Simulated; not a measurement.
**LiF: a trial structure relaxed**

The task: take a trial cell of LiF to zero force and stress.

Program: an electronic-structure code. Level of theory: DFT PBE, scalar-relativistic, plane waves, PAW. These are calculated values, not measurements.

### Step 1. The structure to begin with

Symmetry: I-42m, No. 121, tetragonal system. The conventional cell has a = 5.576 Å, b = 5.576 Å, c = 7.323 Å, α = 90.00°, β = 90.00°, γ = 90.00°. Around Li (site symmetry m) lie 4 F at 1.74 to 1.82 Å. Around Li (site symmetry -42m) lie 4 F at 1.75 Å. Around F (site symmetry m) lie 4 Li at 1.74 to 1.82 Å. Around F (site symmetry -42m) lie 4 Li at 1.75 Å.

As a file:

```
Li F
1.0
    -2.78778    2.78778    3.66134
     2.78778   -2.78778    3.66134
     2.78778    2.78778   -3.66134
Li F
5 5
Direct
  0.17487 0.44450 0.00000
  0.55550 0.55550 0.73037
  0.00000 0.00000 0.00000
  0.82513 0.82513 0.26963
  0.44450 0.17487 0.00000
  0.32513 0.32513 0.26963
  0.94450 0.67487 0.00000
  0.67487 0.94450 0.00000
  0.05550 0.05550 0.73037
  0.50000 0.50000 0.00000
```

Recipe of the guess: 4-connected net, two elements alternating (I-42m, No. 121). The dimensions are guesses.

### Step 2. A first look at the guess

Contents of input.yaml:

```yaml
crystal:
  lattice:
    - [-2.78777909, 2.78777909, 3.66134443]
    - [2.78777909, -2.78777909, 3.66134443]
    - [2.78777909, 2.78777909, -3.66134443]
  atoms:
    - { symbol: Li, position: [0.17486852, 0.44450086, 0.0] }
    - { symbol: Li, position: [0.55549914, 0.55549914, 0.73036766] }
    - { symbol: Li, position: [0.0, 0.0, 0.0] }
    - { symbol: Li, position: [0.82513148, 0.82513148, 0.26963234] }
    - { symbol: Li, position: [0.44450086, 0.17486852, 0.0] }
    - { symbol: F, position: [0.32513148, 0.32513148, 0.26963234] }
    - { symbol: F, position: [0.94450086, 0.67486852, 0.0] }
    - { symbol: F, position: [0.67486852, 0.94450086, 0.0] }
    - { symbol: F, position: [0.05549914, 0.05549914, 0.73036766] }
    - { symbol: F, position: [0.5, 0.5, 0.0] }
basis:
  ecutwfc: 420
kpoints:
  mp_grid: { grid: [4, 4, 4] }
hamiltonian:
  xc: pbe
scf:
  occupations: { method: gaussian, width: 0.1 }
  lower_state_search: "off"
output:
  forces: true
  stress: true
  eigenvalues: true
```

On the command line:

```bash
$ dft run input.yaml --threads 1 --pin off --max-ram 2560MiB --backend cpu --events-out ev --progress --plain --runs-dir out
```

Output, shortened:

```text
[...]
SCF converged after 7 iterations
Free energy (F): -5078.294230 eV
[...]
E sigma→0 (E₀):  -5078.294230 eV
Fermi energy:    1.918289 eV
[...]
--- Forces (eV/Å), atoms counted from 1 ---
  atom   1  Li     0.83216373    -0.83216373     0.33417771
  atom   2  Li    -0.83216373    -0.83216373    -0.33417771
  atom   3  Li    -0.00000000     0.00000000     0.00000000
  atom   4  Li     0.83216373     0.83216373    -0.33417771
  atom   5  Li    -0.83216373     0.83216373     0.33417771
  atom   6  F      2.39046810     2.39046810    -0.68969856
  atom   7  F     -2.39046810     2.39046810     0.68969856
  atom   8  F      2.39046810    -2.39046810     0.68969856
[...]
--- Stress (GPa, compression-positive) ---
       14.574179      -0.000000       0.000000
        0.000000      14.574179       0.000000
        0.000000       0.000000      15.307680
  P = ⅓ Tr σ = 14.8187 GPa (148.187 kbar)
--- Band table (eV; the first three rows and the last of 13) ---
[...]
```

Wall time 5 s (1 thread of Arm Neoverse V1, shared host); peak memory 0.31 GiB.

From the probe: pressure 14.8 GPa, largest force 3.45 eV/Å, gap on this mesh 6.61 eV. A cheap, loose relaxation comes first.

### Step 3. A loose first relaxation

Changes to input.yaml since step 2:

```diff
@@ -29 +29,6 @@
   eigenvalues: true
+relax:
+  adjacent_minimum: "off"
+  f_tol: 0.04
+  max_steps: 70
+  cell: { stress_tol: 0.4 }
```

On the command line:

```bash
$ dft run input.yaml --threads 1 --pin off --max-ram 2560MiB --backend cpu --events-out ev --progress --plain --runs-dir out
```

Output:

```text
Warning: RAYON_NUM_THREADS=1 ignored (pool sized by the plan → 1); use --threads N
Engine: dft, aarch64-unknown-linux-gnu
Pseudopotentials: kind: paw
Pseudopotential: Li, paw, valence charge 3, recommended cutoff 420 eV (normal), Li.paw
Pseudopotential: F, paw, valence charge 7, recommended cutoff 420 eV (normal), F.paw
Functional definition: PBE
  parameter kappa = 0.804
  parameter beta = 0.06672455060314922
  exchange = pbe_x(kappa = kappa, mu = beta*pi^2/3)
  correlation = pbe_c(beta = beta)
Crystal: 10 atoms, lattice volume = 113.820 Å³
Basis set: ecut = 420 eV, 2189 PW (Γ), exchange–correlation on 72×72×72 points (8 copies of the dense FFT grid, shifted against one another)
Bands: 35, of which v1, the nominal top of the filled ones, is band 25 counted from 1 (24 counted from 0)
Symmetry: 8 space group operations
Space group: I-42m (ITA 121), of the structure as read, at distance tolerance 4.8e-5 Å
k-points: 13 of 64 (time reversal used)
Non-local potential: Li, projectors of the file, l = 0: 3, l = 1: 2, l = 2: 1
Non-local potential: F, projectors of the file, l = 0: 2, l = 1: 2, l = 2: 1
PAW form: soft (Blöchl's): semilocal exchange-correlation on the pseudo side does not see the compensation charge
PAW one-centre angular grid: Li, 110 points (default); XC on 64 Gauss nodes
PAW one-centre angular grid: F, 110 points (default); XC on 64 Gauss nodes
Initial density: superposition of atomic densities (neutral atoms: chi_scale 0, normalization atom), corrected by the library's trained network
Initial wavefunctions: pseudopotential atomic-orbital guess
Functional: x = pbe(κ = 0.804, μ = 0.2195149727645171), c = pbe(β = 0.06672455060314922)
SCF iter   1: F=—  HF=-5078.293669 eV  |F-HF|=—  |Δ(HF+E_count)|=         —  Δρ=1.73e-3  dr2=2.57e-3  ethr=1.77e-3  ⟨swp⟩=6.2  Hψ=2100  notcnv=0  defer=22
preconditioner: auto → Resta (q_TF=auto, 2.379 Å⁻¹)  ε∞=2.4  [insulator: Δε(μ)=6.643 eV  Ē_g=18.428 eV  σ=0.100 eV  W_gap=1.00  n_scr=26 (ndim 8)  ℏωp=22.0 eV  f_vac=0.297  D(μ)=0.00/eV (n_scr^D=0)  ε∞_Penn≈2.4]
SCF iter   2: F=—  HF=-5078.293818 eV  |F-HF|=—  |Δ(HF+E_count)|=   1.49e-4  Δρ=7.43e-4  dr2=4.86e-4  ethr=5.14e-6  ⟨swp⟩=2.1  Hψ=737  notcnv=0  defer=25
SCF iter   3: F=—  HF=-5078.294363 eV  |F-HF|=—  |Δ(HF+E_count)|=   5.45e-4  Δρ=3.35e-4  dr2=1.26e-4  ethr=9.72e-7  ⟨swp⟩=2.2  Hψ=607  notcnv=0  defer=25
SCF iter   4: F=—  HF=-5078.294548 eV  |F-HF|=—  |Δ(HF+E_count)|=   1.85e-4  Δρ=5.93e-5  dr2=4.19e-6  ethr=2.51e-7  ⟨swp⟩=2.0  Hψ=593  notcnv=0  defer=25
SCF iter   5: F=—  HF=-5078.294230 eV  |F-HF|=—  |Δ(HF+E_count)|=   3.18e-4  Δρ=2.58e-5  dr2=4.31e-7  ethr=8.39e-9  ⟨swp⟩=2.0  Hψ=723  notcnv=0  defer=25
SCF iter   6: F=—  HF=-5078.294230 eV  |F-HF|=—  |Δ(HF+E_count)|=   1.47e-7  Δρ=1.24e-5  dr2=1.05e-7  ethr=2.00e-10  ⟨swp⟩=9.7  Hψ=2263  notcnv=0
SCF iter   7: F=-5078.294230 eV  HF=-5078.294230 eV  |F-HF|=6.13e-9  |Δ(HF+E_count)|=   2.94e-8  Δρ=2.54e-6  dr2=6.09e-9  ethr=2.00e-10  ⟨swp⟩=5.0  Hψ=1636  notcnv=0
SCF 1 converged in 7 iterations: F = -5078.294230 eV  dr2 = 6.09e-9
relax step   1: F+E_penalty+E_count = -5078.29423044 eV  Δ(F+E_penalty+E_count) = +0.000e0 eV  max|allowed force component| = 2.390e0 eV/Å  Δτ_max = 0.0000 Å  P = +14.819 GPa  Ω = 113.820 Å³  (7 SCF iters, dr2 threshold 1.00e-7 eV, accepted)
Crystal: 10 atoms, lattice volume = 119.907 Å³
Basis set: ecut = 420 eV, 2389 PW (Γ), exchange–correlation on 72×72×72 points (8 copies of the dense FFT grid, shifted against one another)
Initial density: handed on by an earlier stage of this run
Initial wavefunctions: those handed on with the density
iter 1 solved again at ethr=1.18e-4 eV; its pass at ethr=3.10e-3 eV (dr2=5.88e-2 eV) is discarded
SCF iter   1: F=—  HF=-5079.270969 eV  |F-HF|=—  |Δ(HF+E_count)|=         —  Δρ=1.22e-2  dr2=5.80e-2  ethr=1.18e-4  ⟨swp⟩=2.1  Hψ=2201  notcnv=0
preconditioner: auto → Resta (q_TF=auto, 2.358 Å⁻¹)  ε∞=2.4  [insulator: Δε(μ)=6.831 eV  Ē_g=18.099 eV  σ=0.100 eV  W_gap=1.00  n_scr=26 (ndim 8)  ℏωp=21.4 eV  f_vac=0.313  D(μ)=0.00/eV (n_scr^D=0)  ε∞_Penn≈2.4]
SCF iter   2: F=—  HF=-5079.270612 eV  |F-HF|=—  |Δ(HF+E_count)|=   3.57e-4  Δρ=5.89e-3  dr2=1.24e-2  ethr=1.16e-4  ⟨swp⟩=2.0  Hψ=765  notcnv=0
SCF iter   3: F=—  HF=-5079.271694 eV  |F-HF|=—  |Δ(HF+E_count)|=   1.08e-3  Δρ=1.95e-3  dr2=2.85e-3  ethr=2.47e-5  ⟨swp⟩=2.8  Hψ=770  notcnv=0
SCF iter   4: F=—  HF=-5079.271457 eV  |F-HF|=—  |Δ(HF+E_count)|=   2.37e-4  Δρ=3.49e-4  dr2=1.25e-4  ethr=5.70e-6  ⟨swp⟩=2.8  Hψ=725  notcnv=0
SCF iter   5: F=—  HF=-5079.271865 eV  |F-HF|=—  |Δ(HF+E_count)|=   4.08e-4  Δρ=5.44e-5  dr2=2.98e-6  ethr=2.50e-7  ⟨swp⟩=3.0  Hψ=831  notcnv=0
SCF iter   6: F=-5079.271870 eV  HF=-5079.271870 eV  |F-HF|=8.39e-8  |Δ(HF+E_count)|=   5.40e-6  Δρ=2.25e-5  dr2=3.37e-7  ethr=2.00e-9  ⟨swp⟩=6.7  Hψ=1975  notcnv=0
SCF 2 converged in 6 iterations: F = -5079.271870 eV  dr2 = 3.37e-7
relax step   2: F+E_penalty+E_count = -5079.27187026 eV  Δ(F+E_penalty+E_count) = -9.776e-1 eV  max|allowed force component| = 1.120e0 eV/Å  Δτ_max = 0.0793 Å  P = +8.077 GPa  Ω = 119.907 Å³  energy of the carried Pulay correction = -1.910e-2 eV  (6 SCF iters, dr2 threshold 1.00e-6 eV, accepted)
Crystal: 10 atoms, lattice volume = 138.360 Å³
Basis set: ecut = 420 eV, 2657 PW (Γ), exchange–correlation on 72×72×72 points (8 copies of the dense FFT grid, shifted against one another)
iter 1 solved again at ethr=8.73e-4 eV; its pass at ethr=3.10e-3 eV (dr2=4.37e-1 eV) is discarded
SCF iter   1: F=—  HF=-5079.850847 eV  |F-HF|=—  |Δ(HF+E_count)|=         —  Δρ=1.79e-2  dr2=4.37e-1  ethr=8.73e-4  ⟨swp⟩=1.8  Hψ=2629  notcnv=0
preconditioner: auto → Resta (q_TF=auto, 2.303 Å⁻¹)  ε∞=2.4  [insulator: Δε(μ)=6.261 eV  Ē_g=16.942 eV  σ=0.100 eV  W_gap=1.00  n_scr=26 (ndim 8)  ℏωp=20.0 eV  f_vac=0.356  D(μ)=0.00/eV (n_scr^D=0)  ε∞_Penn≈2.4  vacuum switching on, ρ_ref=2.1e-2 e/Å³]
SCF iter   2: F=—  HF=-5079.746580 eV  |F-HF|=—  |Δ(HF+E_count)|=   1.04e-1  Δρ=7.19e-3  dr2=9.36e-2  ethr=8.73e-4  ⟨swp⟩=2.0  Hψ=748  notcnv=0
SCF iter   3: F=—  HF=-5079.716657 eV  |F-HF|=—  |Δ(HF+E_count)|=   2.99e-2  Δρ=3.55e-3  dr2=1.86e-2  ethr=1.87e-4  ⟨swp⟩=2.0  Hψ=780  notcnv=0
SCF iter   4: F=—  HF=-5079.711254 eV  |F-HF|=—  |Δ(HF+E_count)|=   5.40e-3  Δρ=6.35e-4  dr2=4.86e-4  ethr=3.73e-5  ⟨swp⟩=2.0  Hψ=663  notcnv=0
SCF iter   5: F=—  HF=-5079.711793 eV  |F-HF|=—  |Δ(HF+E_count)|=   5.39e-4  Δρ=9.60e-5  dr2=7.57e-6  ethr=9.73e-7  ⟨swp⟩=3.0  Hψ=817  notcnv=0
SCF iter   6: F=—  HF=-5079.711801 eV  |F-HF|=—  |Δ(HF+E_count)|=   8.18e-6  Δρ=6.03e-5  dr2=2.82e-6  ethr=2.00e-9  ⟨swp⟩=8.5  Hψ=2327  notcnv=0
SCF iter   7: F=-5079.711800 eV  HF=-5079.711800 eV  |F-HF|=1.27e-8  |Δ(HF+E_count)|=   7.50e-7  Δρ=1.17e-5  dr2=9.63e-8  ethr=2.00e-9  ⟨swp⟩=2.0  Hψ=1520  notcnv=0
SCF 3 converged in 7 iterations: F = -5079.711800 eV  dr2 = 9.63e-8
relax step   3: F+E_penalty+E_count = -5079.71180009 eV  Δ(F+E_penalty+E_count) = -4.399e-1 eV  max|allowed force component| = 2.319e-1 eV/Å  Δτ_max = 0.0778 Å  P = -2.891 GPa  Ω = 138.360 Å³  energy of the carried Pulay correction = -7.140e-2 eV  (7 SCF iters, dr2 threshold 1.00e-6 eV, accepted)
[... 11 lines left out ...]
relax step   4: F+E_penalty+E_count = -5079.80678368 eV  Δ(F+E_penalty+E_count) = -9.498e-2 eV  max|allowed force component| = 1.867e-1 eV/Å  Δτ_max = 0.0615 Å  P = +0.871 GPa  Ω = 129.455 Å³  energy of the carried Pulay correction = -4.714e-2 eV  (6 SCF iters, dr2 threshold 1.00e-6 eV, accepted)
[... 10 lines left out ...]
relax step   5: F+E_penalty+E_count = -5079.82293127 eV  Δ(F+E_penalty+E_count) = -1.615e-2 eV  max|allowed force component| = 1.815e-2 eV/Å  Δτ_max = 0.0262 Å  P = +0.196 GPa  Ω = 131.170 Å³  energy of the carried Pulay correction = -5.195e-2 eV  (5 SCF iters, dr2 threshold 1.00e-6 eV, accepted)
[... 11 lines left out ...]
relax step   6: F+E_penalty+E_count = -5079.95939437 eV  Δ(F+E_penalty+E_count) = -1.365e-1 eV  max|allowed force component| = 2.010e-2 eV/Å  Δτ_max = 0.0000 Å  P = +1.972 GPa  Ω = 131.170 Å³  stress off target by 2.01e0 GPa  SCF on the basis re-selected at this cell (its energy is not comparable with the rows above)  (6 SCF iters)
[... 12 lines left out ...]
relax step   7: F+E_penalty+E_count = -5079.97509536 eV  Δ(F+E_penalty+E_count) = -1.570e-2 eV  max|allowed force component| = 5.414e-2 eV/Å  Δτ_max = 0.0106 Å  P = +0.337 GPa  Ω = 136.153 Å³  energy of the carried Pulay correction = -1.685e-2 eV  (6 SCF iters, dr2 threshold 1.00e-6 eV, accepted)
[... 10 lines left out ...]
relax step   8: F+E_penalty+E_count = -5079.97512887 eV  Δ(F+E_penalty+E_count) = -3.351e-5 eV  max|allowed force component| = 1.948e-2 eV/Å  Δτ_max = 0.0102 Å  P = +0.079 GPa  Ω = 137.060 Å³  energy of the carried Pulay correction = -2.060e-2 eV  (5 SCF iters, dr2 threshold 5.97e-7 eV, accepted)
iter 1 solved again at ethr=1.13e-7 eV; its pass at ethr=3.10e-3 eV (dr2=5.63e-5 eV) is discarded
SCF iter   1: F=—  HF=-5079.995695 eV  |F-HF|=—  |Δ(HF+E_count)|=         —  Δρ=5.03e-4  dr2=5.04e-5  ethr=1.13e-7  ⟨swp⟩=2.3  Hψ=3139  notcnv=0
preconditioner: auto → Resta (q_TF=auto, 2.306 Å⁻¹)  ε∞=2.3  [insulator: Δε(μ)=6.705 eV  Ē_g=17.270 eV  σ=0.100 eV  W_gap=1.00  n_scr=26 (ndim 8)  ℏωp=20.1 eV  f_vac=0.317  D(μ)=0.00/eV (n_scr^D=0)  ε∞_Penn≈2.3]
SCF iter   2: F=—  HF=-5079.996911 eV  |F-HF|=—  |Δ(HF+E_count)|=   1.22e-3  Δρ=2.11e-4  dr2=1.25e-5  ethr=1.01e-7  ⟨swp⟩=2.0  Hψ=715  notcnv=0
SCF iter   3: F=—  HF=-5079.997284 eV  |F-HF|=—  |Δ(HF+E_count)|=   3.73e-4  Δρ=9.90e-5  dr2=1.57e-6  ethr=2.51e-8  ⟨swp⟩=2.2  Hψ=591  notcnv=0
SCF iter   4: F=—  HF=-5079.997378 eV  |F-HF|=—  |Δ(HF+E_count)|=   9.34e-5  Δρ=2.49e-6  dr2=2.95e-9  ethr=1.28e-11  ⟨swp⟩=5.2  Hψ=2193  notcnv=0
SCF iter   5: F=-5079.997378 eV  HF=-5079.997378 eV  |F-HF|=7.91e-10  |Δ(HF+E_count)|=   8.40e-9  Δρ=1.29e-6  dr2=1.32e-9  ethr=5.90e-12  ⟨swp⟩=2.0  Hψ=1302  notcnv=0
SCF 9 converged in 5 iterations: F = -5079.997378 eV  dr2 = 1.32e-9
relax step   9: F+E_penalty+E_count = -5079.99737774 eV  Δ(F+E_penalty+E_count) = -2.225e-2 eV  max|allowed force component| = 1.937e-2 eV/Å  Δτ_max = 0.0000 Å  P = +0.165 GPa  Ω = 137.060 Å³  stress off target by 1.76e-1 GPa  SCF on the basis re-selected at this cell (its energy is not comparable with the rows above)  (5 SCF iters)
basis re-selected at this cell: Δ(F+E_penalty+E_count) = -2.225e-2 eV, ΔP = +0.086 GPa vs the last step (what re-selecting the basis moved, of the pressure what is left beyond the Pulay correction that the steps carried, after the strain that the cell walked since its last selection, with what the two solves' SCF thresholds leave and, on support functions, any second-order correction that the steps lacked; it is no measure of the basis error at this ecutwfc). This SCF's stress stands 1.76e-1 GPa from its target on what of the cell is left free (relax.cell.stress_tol is 4.00e-1 GPa) and its largest allowed force component is 1.94e-2 eV/Å (relax.f_tol is 4.00e-2 eV/Å): within both
SCF converged after 5 iterations
Free energy (F): -5079.997378 eV
Harris-Foulkes:  -5079.997378 eV  (|F-HF|=7.91e-10)
Internal energy: -5079.997378 eV  (E = F + TS)
E sigma→0 (E₀):  -5079.997378 eV
Fermi energy:    0.573538 eV
--- Per-component energies (eV) ---
  E_band       = -758.482637
  E_kinetic    = 1150.089676
  E_local      = -4692.238101  (includes V_loc(G=0)·N_el)
  E_nonlocal   = 202.010949
  E_hartree    = 1781.588333
  E_xc         = -457.520008
  E_vxc        = -586.561243  (∫ρ·V_xc dr)
  E_paw        = -1108.818401  (= ΣΔE_a)
  E_vpaw       = -394.970779  (= ΣTr[D̂ρ^β])
  E_aug_tail   = 0.010386  (compensation charges beyond the density's cutoff)
  E_ewald      = -1955.120213
  E_smearing   = -0.000000  (= −TS)
  E_closure    = -0.000000  (closes the sum)
  Σ components = -5079.997378   (vs F -5079.997378, Δ=0.00e0)
--- Forces (eV/Å), atoms counted from 1 ---
  atom   1  Li     0.00241927    -0.00241927     0.01924387
  atom   2  Li    -0.00241927    -0.00241927    -0.01924387
  atom   3  Li    -0.00000000     0.00000000    -0.00000000
  atom   4  Li     0.00241927     0.00241927    -0.01924387
  atom   5  Li    -0.00241927     0.00241927     0.01924387
  atom   6  F     -0.00465599    -0.00465599    -0.01936522
  atom   7  F      0.00465599    -0.00465599     0.01936522
  atom   8  F     -0.00465599     0.00465599     0.01936522
  atom   9  F      0.00465599     0.00465599    -0.01936522
  atom  10  F     -0.00000000     0.00000000    -0.00000000
  max |Σ_I F_I| component: 7.37e-18 eV/Å
--- Stress (GPa, compression-positive) ---
        0.159878       0.000000       0.000000
        0.000000       0.159878       0.000000
        0.000000       0.000000       0.175752
  P = ⅓ Tr σ = 0.1652 GPa (1.652 kbar)
--- Band table (eV; the first three rows and the last of 13) ---
  k-point 0: bands = ["-43.4960", "-43.4729", "-43.4283", "-43.4177", "-43.4177", "-22.0051", "-21.9819", "-21.8278", "-21.7232", "-21.7232", "-4.5131", "-4.5058", "-4.2651", "-3.9507", "-3.9507", "-3.5591", "-3.5591", "-3.5231", "-3.4953", "-2.9827", "-2.9827", "-2.9794", "-2.7999", "-2.7939", "-2.7939", "3.9276", "8.1567", "8.6975", "8.6975", "8.8595", "10.2099", "10.4563", "10.4563", "10.5597", "11.5524"]
  k-point 1: bands = ["-43.4929", "-43.4755", "-43.4291", "-43.4177", "-43.4174", "-22.0126", "-21.9727", "-21.8261", "-21.7263", "-21.7241", "-4.6034", "-4.4556", "-4.2120", "-4.0405", "-3.8126", "-3.5729", "-3.5660", "-3.4540", "-3.2758", "-3.0908", "-3.0761", "-2.9804", "-2.9702", "-2.8186", "-2.7858", "4.5359", "7.5829", "8.2284", "8.3029", "8.5016", "9.9139", "10.5423", "10.7543", "11.2131", "11.8145"]
  k-point 2: bands = ["-43.4896", "-43.4781", "-43.4294", "-43.4177", "-43.4177", "-22.0202", "-21.9635", "-21.8238", "-21.7298", "-21.7250", "-4.6778", "-4.3870", "-4.1267", "-4.1138", "-3.7019", "-3.6250", "-3.4845", "-3.4300", "-3.2264", "-3.1709", "-3.1100", "-3.0423", "-2.9916", "-2.8856", "-2.7818", "5.5899", "6.9889", "7.3161", "7.8685", "8.0751", "10.2253", "10.4204", "10.8407", "11.6477", "12.6831"]
  k-point 12: bands = ["-43.4832", "-43.4830", "-43.4309", "-43.4177", "-43.4177", "-22.0377", "-21.9471", "-21.8226", "-21.7276", "-21.7276", "-4.8274", "-4.2844", "-4.0162", "-3.7319", "-3.6743", "-3.5689", "-3.5689", "-3.4719", "-3.4719", "-3.1436", "-3.1436", "-3.0131", "-3.0131", "-2.9941", "-2.8549", "5.9438", "6.6201", "6.8579", "7.4826", "7.4826", "10.7623", "11.8284", "11.8284", "11.8490", "12.7551"]
--- Relaxed structure (7 steps of the walk, 7 accepted, 2 SCFs on fresh bases) ---
  F+E_penalty+E_count = -5079.99737774 eV   max|allowed force component| = 1.937e-2 eV/Å   (the final SCF, on the basis selected at the relaxed cell)
  cell:  # Å, volume = 137.0603 Å³
    - [-2.9683748439940487, 2.9683748439940487, 3.8887867730898664]
    - [2.9683748439940487, -2.9683748439940487, 3.8887867730898664]
    - [2.9683748439940487, 2.9683748439940487, -3.8887867730898664]
  atoms:
    - { symbol: Li, position: [0.17340886934716893, 0.44569437337381, 0.0] }
    - { symbol: Li, position: [0.5543056266261898, 0.5543056266261898, 0.7277144959733589] }
    - { symbol: Li, position: [7.74980417052442e-71, 6.079457146157043e-34, 6.079457146157043e-34] }
    - { symbol: Li, position: [0.826591130652831, 0.826591130652831, 0.27228550402664115] }
    - { symbol: Li, position: [0.44569437337381, 0.17340886934716893, 0.0] }
    - { symbol: F, position: [0.331607374397633, 0.331607374397633, 0.302213125821964] }
    - { symbol: F, position: [0.9706057514243309, 0.6683926256023669, 0.0] }
    - { symbol: F, position: [0.6683926256023669, 0.9706057514243309, 0.0] }
    - { symbol: F, position: [0.02939424857566919, 0.029394248575669246, 0.6977868741780362] }
    - { symbol: F, position: [0.49999999999999994, 0.49999999999999994, -4.974101301401217e-34] }
```

Run time: 53 s. Hardware: 1 thread of Arm Neoverse V1, shared host; peak memory 0.34 GiB.

Step by step:

```
step  energy from step 1 (eV/cell)  largest force component (eV/Å)  pressure (GPa)  volume (Å³)
   1                        0.0000                          2.3905           14.82       113.82
   2                       -0.9776                          1.1203            8.08       119.91
   3                       -1.4176                          0.2319           -2.89       138.36
   4                       -1.5126                          0.1867            0.87       129.45
   5                       -1.5287                          0.0181            0.20       131.17
   6                       -1.6652                          0.0201            1.97       131.17
   7                       -1.6809                          0.0541            0.34       136.15
   8                       -1.6809                          0.0195            0.08       137.06
   9                       -1.7031                          0.0194            0.17       137.06
```

Step 1 is the start. Steps 6, 9 each repeat the geometry before them on a plane-wave basis chosen anew, so the energy can jump there without any move.

Lengths and angles in the start's conventional setting:

|  | before | after | change |
| --- | --- | --- | --- |
| a (Å) | 5.576 | 5.937 | +6.5 % |
| b (Å) | 5.576 | 5.937 | +6.5 % |
| c (Å) | 7.323 | 7.778 | +6.2 % |
| volume (Å³/atom) | 11.38 | 13.71 | +20.4 % |
| shortest distance (Å) | 1.739 | 1.788 | +2.8 % |
| space group (0.01 Å) | I-42m | I-42m | same |

Forces and stress were held to the start's 8 operations: a distortion of lower symmetry was not tested.

(Part 1 of 2 ends here.)
